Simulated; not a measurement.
# Ionisation energy and size from Be²⁺ to S²⁺

How do ionisation energy and radius run along this set of elements? Each needs two runs, the species and its ion; the difference of their energies is the Δ-SCF value.

Program: a radial shooting solver on a logarithmic mesh, Libxc functionals. Level of theory: Dirac Kohn-Sham, PBE, spin-unpolarised, spherical densities, finite nucleus; open shells fill j = l - 1/2 first. These are calculated values, not measurements, unless marked.

**The experiment to reproduce.**

NIST Atomic Spectra Database reports: ionisation energy of B²⁺ 37.9306 eV; ionisation energy of C²⁺ 47.8878 eV; ionisation energy of Ne²⁺ 63.4233 eV; ionisation energy of Mg²⁺ 80.1436 eV; ionisation energy of Al²⁺ 28.4476 eV; ionisation energy of Si²⁺ 33.493 eV; ionisation energy of P²⁺ 30.2026 eV.

The results are compared with them further down.

**1. What is computed**

```
species : Be²⁺, B²⁺, C²⁺, N²⁺, O²⁺, F²⁺, Ne²⁺, Mg²⁺, Al²⁺, Si²⁺, P²⁺, S²⁺
runs    : 24, each species and its next ion
```

In the logs a row gives level, spin channel, occupation and eigenvalue; Etot, Ekin, Encl (electron-nucleus), Eh (Hartree) and Exc are energies, all in hartree; err is the last residual, it the number of iterations.

**2. Be²⁺, [He]**

Input:

```text
Z 4
configuration [He]
relativity Dirac
functional pbe,pbe
spin unpolarised
j_filling energy
nucleus finite rms 2.519 fm
c 137.035999084
```

What it wrote:

```text
1s1/2   1   2.0000          -4.86128193
Etot -13.622319980462056
Ekin 13.58402783102548
Encl -29.46185162116267
Eh 4.530552013677097
Exc -2.2750482040019637
err 1.4781339378441114e-09
it 12
```

The top filled level is 1s1/2, -132.28 eV.

Sizes of the orbitals, from the radial functions (bohr):

| level | occupation | energy (eV) | <r> | outermost maximum (interpolated) | 90 % within | nodes |
| --- | --- | --- | --- | --- | --- | --- |
| 1s1/2 | 2 | -132.28 | 0.4174 | 0.265 | 0.753 | 0 |

Radial density 4πr²ρ:

| r (bohr) | 4πr²ρ (e/bohr) |
| --- | --- |
| 0.0126 | 0.06263 |
| 0.0159 | 0.09699 |
| 0.0200 | 0.1492 |
| 0.0252 | 0.2275 |
| 0.0318 | 0.3431 |
| 0.0402 | 0.5104 |
| 0.0506 | 0.7464 |
| 0.0639 | 1.068 |
| 0.0805 | 1.488 |
| 0.102 | 2.004 |
| 0.128 | 2.587 |
| 0.163 | 3.190 |
| 0.205 | 3.655 |
| 0.259 | 3.867 |
| 0.327 | 3.705 |
| 0.412 | 3.145 |
| 0.519 | 2.298 |
| 0.655 | 1.397 |
| 0.826 | 0.6764 |
| 1.04 | 0.2468 |
| 1.31 | 0.06291 |
| 1.66 | 0.01017 |

**3. Be³⁺, 1s1**

Settings, as their differences from step 2:

```diff
@@ -1,3 +1,3 @@
 Z 4
-configuration [He]
+configuration 1s1
 relativity Dirac
```

What it wrote:

```text
1s1/2   1   1.0000          -6.83257832
Etot -7.787425600476462
Ekin 7.774716960912678
Encl -15.773262151790236
Eh 1.225984566312778
Exc -1.0148649759116815
err 1.4316099131911945e-11
it 13
```

Ionisation energy of Be²⁺: 158.78 eV.

**4. B²⁺, [He] 2s1**

Input:

```text
Z 5
configuration [He] 2s1
relativity Dirac
functional pbe,pbe
spin unpolarised
j_filling energy
nucleus finite rms 2.406 fm
c 137.035999084
```

What it wrote:

```text
1s1/2   1   2.0000          -7.76048107
2s1/2   1   1.0000          -1.15668759
Etot -23.366888850408273
Ekin 23.32343421221627
Encl -51.06161810409831
Eh 7.573263217498569
Exc -3.201968176024807
err 7.165219140643726e-10
it 13
```

Highest occupied level: 2s1/2 at -31.475 eV.

**5. B³⁺, [He]**

Settings, as their differences from step 4:

```diff
@@ -1,3 +1,3 @@
 Z 5
-configuration [He] 2s1
+configuration [He]
 relativity Dirac
```

What it wrote:

```text
1s1/2   1   2.0000          -8.50309535
Etot -21.988989894209002
Ekin 21.957903158125514
Encl -46.840685378669704
Eh 5.782194868892316
Exc -2.8884025425571265
err 6.366770248670756e-10
it 13
```

Ionisation energy of B²⁺: 37.495 eV.

**6. C²⁺, [He] 2s2**

Input:

```text
Z 6
configuration [He] 2s2
relativity Dirac
functional pbe,pbe
spin unpolarised
j_filling energy
nucleus finite rms 2.4702 fm
c 137.035999084
```

What it wrote:

```text
1s1/2   1   2.0000         -11.33855007
2s1/2   1   2.0000          -1.48387729
Etot -36.47794908991148
Ekin 36.42683345514125
Encl -80.58450399433345
Eh 12.043086957024517
Exc -4.363365507743799
err 1.9875452093565364e-09
it 12
```

The top filled level is 2s1/2, -40.378 eV.

**7. C³⁺, [He] 2s1**

Settings, as their differences from step 6:

```diff
@@ -1,3 +1,3 @@
 Z 6
-configuration [He] 2s2
+configuration [He] 2s1
 relativity Dirac
```

What it wrote:

```text
1s1/2   1   2.0000         -12.19636157
2s1/2   1   1.0000          -2.06183681
Etot -34.706854515226226
Ekin 34.678560742754385
Encl -74.80712830867623
Eh 9.328954293781836
Exc -3.907241243086216
err 1.1298211881745657e-09
it 13
```

Ionisation energy of C²⁺: 48.194 eV.

**8. N²⁺, [He] 2s2 2p1**

Input:

```text
Z 7
configuration [He] 2s2 2p1
relativity Dirac
functional pbe,pbe
spin unpolarised
j_filling energy
nucleus finite rms 2.5582 fm
c 137.035999084
```

What it wrote:

```text
1s1/2   1   2.0000         -15.57595469
2s1/2   1   2.0000          -1.80641843
2p1/2   1   1.0000          -1.37906590
2p3/2   1   0.0000          -1.37797183
Etot -52.893947113324074
Ekin 52.84395289270905
Encl -118.36835552421412
Eh 18.343720024350297
Exc -5.713264506169299
err 8.210339372131203e-10
it 13
```

The top filled level is 2p1/2, -37.526 eV.

**9. N³⁺, [He] 2s2**

Settings, as their differences from step 8:

```diff
@@ -1,3 +1,3 @@
 Z 7
-configuration [He] 2s2 2p1
+configuration [He] 2s2
 relativity Dirac
```

What it wrote:

```text
1s1/2   1   2.0000         -16.56753760
2s1/2   1   2.0000          -2.50350669
Etot -51.162987530974746
Ekin 51.13930555564966
Encl -111.57733630163395
Eh 14.456504812294135
Exc -5.181461597284594
err 6.817797230762164e-10
it 13
```

E(N³⁺) − E(N²⁺) = 47.102 eV.

**10. O²⁺, [He] 2s2 2p2**

Input:

```text
Z 8
configuration [He] 2s2 2p2
relativity Dirac
functional pbe,pbe
spin unpolarised
j_filling energy
nucleus finite rms 2.6991 fm
c 137.035999084
```

What it wrote:

```text
1s1/2   1   2.0000         -20.49465836
2s1/2   1   2.0000          -2.14371822
2p1/2   1   2.0000          -1.58989636
2p3/2   1   0.0000          -1.58795961
Etot -73.16632984150189
Ekin 73.13315148562675
Encl -165.77164679962195
Eh 26.75726828349047
Exc -7.285102810997155
err 5.543112990077975e-10
it 13
```

Highest occupied level: 2p1/2 at -43.263 eV.

**11. O³⁺, [He] 2s2 2p1**

Settings, as their differences from step 10:

```diff
@@ -1,3 +1,3 @@
 Z 8
-configuration [He] 2s2 2p2
+configuration [He] 2s2 2p1
 relativity Dirac
```

What it wrote:

```text
1s1/2   1   2.0000         -21.56349139
2s1/2   1   2.0000          -2.92092037
2p1/2   1   1.0000          -2.38834667
2p3/2   1   0.0000          -2.38604319
Etot -71.18564648727131
Ekin 71.18181235500916
Encl -157.39120147054982
Eh 21.68712057408201
Exc -6.663377945812654
err 4.755249572574295e-10
it 13
```

E(O³⁺) − E(O²⁺) = 53.897 eV.

**12. F²⁺, [He] 2s2 2p3**

Input:

```text
Z 9
configuration [He] 2s2 2p3
relativity Dirac
functional pbe,pbe
spin unpolarised
j_filling energy
nucleus finite rms 2.8976 fm
c 137.035999084
```

What it wrote:

```text
1s1/2   1   2.0000         -26.09890415
2s1/2   1   2.0000          -2.49814418
2p1/2   1   2.0000          -1.80240126
2p3/2   1   1.0000          -1.79920796
Etot -97.62437715244896
Ekin 97.62648426386448
Encl -223.76464660449486
Eh 37.60063154898863
Exc -9.086846360807218
err 1.0795918027549593e-09
it 13
```

Highest occupied level: 2p3/2 at -48.959 eV.

**13. F³⁺, [He] 2s2 2p2**

Settings, as their differences from step 12:

```diff
@@ -1,3 +1,3 @@
 Z 9
-configuration [He] 2s2 2p3
+configuration [He] 2s2 2p2
 relativity Dirac
```

What it wrote:

```text
1s1/2   1   2.0000         -27.24116193
2s1/2   1   2.0000          -3.35109043
2p1/2   1   2.0000          -2.67555530
2p3/2   1   0.0000          -2.67184650
Etot -95.39774789585876
Ekin 95.43765691623487
Encl -213.67493905061212
Eh 31.219122835068795
Exc -8.379588596550303
err 3.0111762075707156e-10
it 13
```

E(F³⁺) − E(F²⁺) = 60.590 eV.

**14. Ne²⁺, [He] 2s2 2p4**

Input:

```text
Z 10
configuration [He] 2s2 2p4
relativity Dirac
functional pbe,pbe
spin unpolarised
j_filling energy
nucleus finite rms 3.0055 fm
c 137.035999084
```

What it wrote:

```text
1s1/2   1   2.0000         -32.39041747
2s1/2   1   2.0000          -2.87072523
2p1/2   1   2.0000          -2.01748481
2p3/2   1   2.0000          -2.01250409
Etot -126.60075255376212
Ekin 126.6666145199419
Encl -293.335788143386
Eh 51.19560749115786
Exc -11.127186421475855
err 1.2690868602700893e-10
it 14
```

The top filled level is 2p3/2, -54.763 eV.

**15. Ne³⁺, [He] 2s2 2p3**

Settings, as their differences from step 14:

```diff
@@ -1,3 +1,3 @@
 Z 10
-configuration [He] 2s2 2p4
+configuration [He] 2s2 2p3
 relativity Dirac
```

What it wrote:

```text
1s1/2   1   2.0000         -33.60577371
2s1/2   1   2.0000          -3.79710378
2p1/2   1   2.0000          -2.96303190
2p3/2   1   1.0000          -2.95735072
Etot -124.1250955239996
Ekin 124.23235982351387
Encl -281.3895917913077
Eh 43.368061118532964
Exc -10.33592467473878
err 5.04240111162147e-10
it 13
```

Ionisation energy of Ne²⁺: 67.366 eV.

**16. Mg²⁺, [Ne]**

Input:

```text
Z 12
configuration [Ne]
relativity Dirac
functional pbe,pbe
spin unpolarised
j_filling energy
nucleus finite rms 3.057 fm
c 137.035999084
```

What it wrote:

```text
1s1/2   1   2.0000         -47.04428531
2s1/2   1   2.0000          -3.67357365
2p1/2   1   2.0000          -2.45830847
2p3/2   1   4.0000          -2.44761579
Etot -199.43517674230452
Ekin 199.7497248872521
Encl -471.1432983357289
Eh 87.91316711238102
Exc -15.954770406208752
err 3.0628209761814e-10
it 15
```

2p3/2 is the highest filled level (-66.603 eV).

**17. Mg³⁺, [He] 2s2 2p5**

Settings, as their differences from step 16:

```diff
@@ -1,3 +1,3 @@
 Z 12
-configuration [Ne]
+configuration [He] 2s2 2p5
 relativity Dirac
```

What it wrote:

```text
1s1/2   1   2.0000         -48.40226659
2s1/2   1   2.0000          -4.74146364
2p1/2   1   2.0000          -3.54315302
2p3/2   1   3.0000          -3.53126900
Etot -196.45558379558793
Ekin 196.8186921529138
Encl -455.08529846869
Eh 76.81021023304484
Exc -14.99918771285658
err 1.5738393975057294e-10
it 14
```

Ionisation energy of Mg²⁺: 81.079 eV.

**18. Al²⁺, [Ne] 3s1**

Input:

```text
Z 13
configuration [Ne] 3s1
relativity Dirac
functional pbe,pbe
spin unpolarised
j_filling energy
nucleus finite rms 3.061 fm
c 137.035999084
```

What it wrote:

```text
1s1/2   1   2.0000         -56.30708023
2s1/2   1   2.0000          -4.73181183
2p1/2   1   2.0000          -3.32759886
2p3/2   1   4.0000          -3.31128733
3s1/2   1   1.0000          -0.87269453
Etot -241.7665294437454
Ekin 242.33090064376594
Encl -570.2442107362897
Eh 104.12646013909011
Exc -17.97967949031181
err 2.332905470457975e-09
it 14
```

Highest occupied level: 3s1/2 at -23.747 eV.

**19. Al³⁺, [Ne]**

Settings, as their differences from step 18:

```diff
@@ -1,3 +1,3 @@
 Z 13
-configuration [Ne] 3s1
+configuration [Ne]
 relativity Dirac
```

What it wrote:

```text
1s1/2   1   2.0000         -56.83889852
2s1/2   1   2.0000          -5.24173111
2p1/2   1   2.0000          -3.83760917
2p3/2   1   4.0000          -3.82117694
Etot -240.72130250201303
Ekin 241.29353272262
Encl -563.0367332703872
Eh 98.74175303041534
Exc -17.719854984661147
err 2.1013614712679845e-10
it 14
```

Ionisation energy of Al²⁺: 28.442 eV.

**20. Si²⁺, [Ne] 3s2**

Input:

```text
Z 14
configuration [Ne] 3s2
relativity Dirac
functional pbe,pbe
spin unpolarised
j_filling energy
nucleus finite rms 3.1224 fm
c 137.035999084
```

What it wrote:

```text
1s1/2   1   2.0000         -66.43198391
2s1/2   1   2.0000          -5.90895298
2p1/2   1   2.0000          -4.31178739
2p3/2   1   4.0000          -4.28790139
3s1/2   1   2.0000          -1.04864770
Etot -288.9648503995843
Ekin 289.85060542210636
Encl -680.9320676484358
Eh 122.26008101862163
Exc -20.143469191876502
err 4.4900219214027853e-10
it 14
```

The top filled level is 3s1/2, -28.535 eV.

**21. Si³⁺, [Ne] 3s1**

Settings, as their differences from step 20:

```diff
@@ -1,3 +1,3 @@
 Z 14
-configuration [Ne] 3s2
+configuration [Ne] 3s1
 relativity Dirac
```

What it wrote:

```text
1s1/2   1   2.0000         -67.01171625
2s1/2   1   2.0000          -6.46305740
2p1/2   1   2.0000          -4.86710327
2p3/2   1   4.0000          -4.84308761
3s1/2   1   1.0000          -1.45111116
Etot -287.71642230891945
Ekin 288.6200915495358
Encl -672.4893587528616
Eh 115.95624949698438
Exc -19.803404602578055
err 1.7698533561094552e-09
it 14
```

E(Si³⁺) − E(Si²⁺) = 33.971 eV.

**22. P²⁺, [Ne] 3s2 3p1**

Input:

```text
Z 15
configuration [Ne] 3s2 3p1
relativity Dirac
functional pbe,pbe
spin unpolarised
j_filling energy
nucleus finite rms 3.1889 fm
c 137.035999084
```

What it wrote:

```text
1s1/2   1   2.0000         -77.47387148
2s1/2   1   2.0000          -7.25749288
2p1/2   1   2.0000          -5.46325409
2p3/2   1   4.0000          -5.42943075
3s1/2   1   2.0000          -1.24743506
3p1/2   1   1.0000          -0.89364945
3p3/2   1   0.0000          -0.89074225
Etot -340.84323856877955
Ekin 342.1429909390953
Encl -802.4579207487373
Eh 141.86454996965495
Exc -22.39285872879251
err 2.8361935466691714e-09
it 13
```

Highest occupied level: 3p1/2 at -24.317 eV.

**23. P³⁺, [Ne] 3s2**

Settings, as their differences from step 22:

```diff
@@ -1,3 +1,3 @@
 Z 15
-configuration [Ne] 3s2 3p1
+configuration [Ne] 3s2
 relativity Dirac
```

What it wrote:

```text
1s1/2   1   2.0000         -78.04878828
2s1/2   1   2.0000          -7.80464319
2p1/2   1   2.0000          -6.01288603
2p3/2   1   4.0000          -5.97892058
3s1/2   1   2.0000          -1.67618214
Etot -339.7483993539617
Ekin 341.07024057932495
Encl -793.9389541926419
Eh 135.15379560200722
Exc -22.033481342652035
err 4.3446481582409803e-10
it 15
```

E(P³⁺) − E(P²⁺) = 29.792 eV.

**24. S²⁺, [Ne] 3s2 3p2**

Input:

```text
Z 16
configuration [Ne] 3s2 3p2
relativity Dirac
functional pbe,pbe
spin unpolarised
j_filling energy
nucleus finite rms 3.2611 fm
c 137.035999084
```

What it wrote:

```text
1s1/2   1   2.0000         -89.37795927
2s1/2   1   2.0000          -8.72272693
2p1/2   1   2.0000          -6.72780911
2p3/2   1   4.0000          -6.68126020
3s1/2   1   2.0000          -1.44674812
3p1/2   1   2.0000          -1.03015423
3p3/2   1   0.0000          -1.02591251
Etot -397.80074651189057
Ekin 399.62579987948453
Encl -936.3418732960191
Eh 163.69073850427745
Exc -24.775411599633486
err 1.5643225909397268e-09
it 13
```

Highest occupied level: 3p1/2 at -28.032 eV.

**25. S³⁺, [Ne] 3s2 3p1**

Settings, as their differences from step 24:

```diff
@@ -1,3 +1,3 @@
 Z 16
-configuration [Ne] 3s2 3p2
+configuration [Ne] 3s2 3p1
 relativity Dirac
```

What it wrote:

```text
1s1/2   1   2.0000         -89.99436242
2s1/2   1   2.0000          -9.30983457
2p1/2   1   2.0000          -7.31786447
2p3/2   1   4.0000          -7.27115045
3s1/2   1   2.0000          -1.91928114
3p1/2   1   1.0000          -1.48280535
3p3/2   1   0.0000          -1.47790564
Etot -396.5473299353751
Ekin 398.3959732008614
Encl -926.5790281630773
Eh 155.99457813741554
Exc -24.35885311057473
err 2.8895404386606473e-10
it 15
```

Ionisation energy of S²⁺: 34.107 eV.

**26. All runs together**

| species | configuration | Δ-SCF (eV) | NIST (eV) | −ε(HOMO) (eV) | its level | widest level | its <r> (bohr) |
| --- | --- | --- | --- | --- | --- | --- | --- |
| Be²⁺ | [He] | 158.78 | 153.90 (theory) | 132.28 | 1s1/2 | 1s1/2 | 0.417 |
| B²⁺ | [He] 2s1 | 37.495 | 37.931 (exp.) | 31.475 | 2s1/2 | 2s1/2 | 1.64 |
| C²⁺ | [He] 2s2 | 48.194 | 47.888 (exp.) | 40.378 | 2s1/2 | 2s1/2 | 1.36 |
| N²⁺ | [He] 2s2 2p1 | 47.102 | 47.445 (semi-emp.) | 37.526 | 2p1/2 | 2s1/2 | 1.17 |
| O²⁺ | [He] 2s2 2p2 | 53.897 | 54.936 (semi-emp.) | 43.263 | 2p1/2 | 2s1/2 | 1.03 |
| F²⁺ | [He] 2s2 2p3 | 60.590 | 62.708 (semi-emp.) | 48.959 | 2p3/2 | 2s1/2 | 0.918 |
| Ne²⁺ | [He] 2s2 2p4 | 67.366 | 63.423 (exp.) | 54.763 | 2p3/2 | 2s1/2 | 0.829 |
| Mg²⁺ | [Ne] | 81.079 | 80.144 (exp.) | 66.603 | 2p3/2 | 2s1/2 | 0.695 |
| Al²⁺ | [Ne] 3s1 | 28.442 | 28.448 (exp.) | 23.747 | 3s1/2 | 3s1/2 | 2.20 |
| Si²⁺ | [Ne] 3s2 | 33.971 | 33.493 (exp.) | 28.535 | 3s1/2 | 3s1/2 | 1.95 |
| P²⁺ | [Ne] 3s2 3p1 | 29.792 | 30.203 (exp.) | 24.317 | 3p1/2 | 3p1/2 | 1.97 |
| S²⁺ | [Ne] 3s2 3p2 | 34.107 | 34.86 (semi-emp.) | 28.032 | 3p1/2 | 3p1/2 | 1.76 |

Reference values: NIST Atomic Spectra Database (exp. measured, semi-emp. semi-empirical, theory a theoretical value adopted there). By these runs, which need not match the measured order, Be²⁺ holds its electron most tightly (158.78 eV) and Al²⁺ least (28.442 eV); the widest outer orbital is the 3s1/2 of Al²⁺. Against the measured or semi-empirical entries the Δ-SCF values err by -0.1 % on average (signed), at worst +6.2 % (Ne²⁺). For N²⁺, O²⁺, F²⁺, Ne²⁺, Mg²⁺ the highest level isn't the widest one, so −ε(HOMO) and <r> belong to different orbitals, and Δ-SCF follows the ion's typed configuration. Elements between those listed are not part of this session, or gave no valid solution. Spin polarisation and multiplet splitting are left out, so open shells lie too high by an amount that depends on their filling.

Run times: 24 timed runs behind this took 0.02 to 4.7 s of wall time each (median 0.04 s), on one thread (processor not recorded).
